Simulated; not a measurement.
**BeS: a trial structure relaxed**

Where does this trial cell of BeS go when cell and atoms are let free?

Program: an electronic-structure code. Level of theory: DFT PBE, scalar-relativistic, plane waves, PAW. These are calculated values, not measurements.

## 1. Starting point

It takes space group P-42_1c (No. 114, tetragonal). Conventional cell: a = 5.821 Å, b = 5.821 Å, c = 5.231 Å, α = 90.00°, β = 90.00°, γ = 90.00°. Be (site symmetry 1) has 4 S at 1.90 to 2.04 Å as nearest neighbours. S (site symmetry 1) is surrounded by 4 Be at 1.90 to 2.04 Å.

Coordinates:

```
CELL_PARAMETERS angstrom
5.82116 0.00000 0.00000
0.00000 5.82116 0.00000
0.00000 0.00000 5.23111
ATOMIC_POSITIONS crystal
Be 0.79494 0.43717 0.31826
Be 0.20506 0.56283 0.31826
Be 0.29494 0.06283 0.18174
Be 0.70506 0.93717 0.18174
Be 0.93717 0.29494 0.81826
Be 0.56283 0.79494 0.68174
Be 0.43717 0.20506 0.68174
Be 0.06283 0.70506 0.81826
S 0.43717 0.79494 0.31826
S 0.06283 0.29494 0.18174
S 0.93717 0.70506 0.18174
S 0.56283 0.20506 0.31826
S 0.29494 0.93717 0.81826
S 0.70506 0.06283 0.81826
S 0.79494 0.56283 0.68174
S 0.20506 0.43717 0.68174
```

A structure generator made this guess: 4-connected net, two elements alternating (P-42_1c, No. 114). The dimensions are guesses.

## 2. Probe: one point on a coarse mesh

input.yaml reads:

```yaml
crystal:
  lattice:
    - [5.82116478, 0.0, 0.0]
    - [0.0, 5.82116478, 0.0]
    - [0.0, 0.0, 5.23111399]
  atoms:
    - { symbol: Be, position: [0.79493736, 0.43717327, 0.3182595] }
    - { symbol: Be, position: [0.20506264, 0.56282673, 0.3182595] }
    - { symbol: Be, position: [0.29493736, 0.06282673, 0.1817405] }
    - { symbol: Be, position: [0.70506264, 0.93717327, 0.1817405] }
    - { symbol: Be, position: [0.93717327, 0.29493736, 0.8182595] }
    - { symbol: Be, position: [0.56282673, 0.79493736, 0.6817405] }
    - { symbol: Be, position: [0.43717327, 0.20506264, 0.6817405] }
    - { symbol: Be, position: [0.06282673, 0.70506264, 0.8182595] }
    - { symbol: S, position: [0.43717327, 0.79493736, 0.3182595] }
    - { symbol: S, position: [0.06282673, 0.29493736, 0.1817405] }
    - { symbol: S, position: [0.93717327, 0.70506264, 0.1817405] }
    - { symbol: S, position: [0.56282673, 0.20506264, 0.3182595] }
    - { symbol: S, position: [0.29493736, 0.93717327, 0.8182595] }
    - { symbol: S, position: [0.70506264, 0.06282673, 0.8182595] }
    - { symbol: S, position: [0.79493736, 0.56282673, 0.6817405] }
    - { symbol: S, position: [0.20506264, 0.43717327, 0.6817405] }
basis:
  ecutwfc: 420
kpoints:
  mp_grid: { grid: [4, 4, 4] }
hamiltonian:
  xc: pbe
scf:
  occupations: { method: gaussian, width: 0.1 }
  lower_state_search: "off"
output:
  forces: true
  stress: true
  eigenvalues: true
```

On the command line:

```bash
> dft run input.yaml --threads 1 --pin off --max-ram 2560MiB --backend cpu --events-out ev --progress --plain --runs-dir out
```

Standard output, shortened:

```text
Warning: RAYON_NUM_THREADS=1 ignored (pool sized by the plan → 1); use --threads N
[...]
Pseudopotentials: kind: paw
Pseudopotential: Be, paw, valence charge 2, recommended cutoff 420 eV (normal), Be.paw
Pseudopotential: S, paw, valence charge 6, recommended cutoff 420 eV (normal), S.paw
Functional definition: PBE
[...]
Crystal: 16 atoms, lattice volume = 177.261 Å³
Basis set: ecut = 420 eV, 3453 PW (Γ), exchange–correlation on 80×80×72 points (8 copies of the dense FFT grid, shifted against one another)
Bands: 48, of which v1, the nominal top of the filled ones, is band 32 counted from 1 (31 counted from 0)
Symmetry: 8 space group operations
Space group: P-421c (ITA 114), of the structure as read, at distance tolerance 5.6e-5 Å
[...]
E sigma→0 (E₀):  -7960.318688 eV
Fermi energy:    9.571339 eV
[...]
--- Forces (eV/Å), atoms counted from 1 ---
  atom   1  Be    -0.83327065     0.28562052     0.78536796
  atom   2  Be     0.83327065    -0.28562052     0.78536796
  atom   3  Be    -0.83327065    -0.28562052    -0.78536796
  atom   4  Be     0.83327065     0.28562052    -0.78536796
  atom   5  Be     0.28562052    -0.83327065     0.78536796
  atom   6  Be    -0.28562052    -0.83327065    -0.78536796
  atom   7  Be     0.28562052     0.83327065    -0.78536796
  atom   8  Be    -0.28562052     0.83327065     0.78536796
[...]
--- Stress (GPa, compression-positive) ---
       56.596212       0.000000       0.000000
        0.000000      56.596212      -0.000000
        0.000000      -0.000000      36.579278
  P = ⅓ Tr σ = 49.9239 GPa (499.239 kbar)
--- Band table (eV; the first three rows and the last of 18) ---
[...]
```

Wall time 12 s (1 thread of Arm Neoverse V1, shared host); peak memory 0.38 GiB.

Read-out: pressure 49.9 GPa, largest force 3.29 eV/Å, gap on this mesh 1.42 eV. A cheap, loose relaxation comes first.

(Continued in part 2 of 4.)
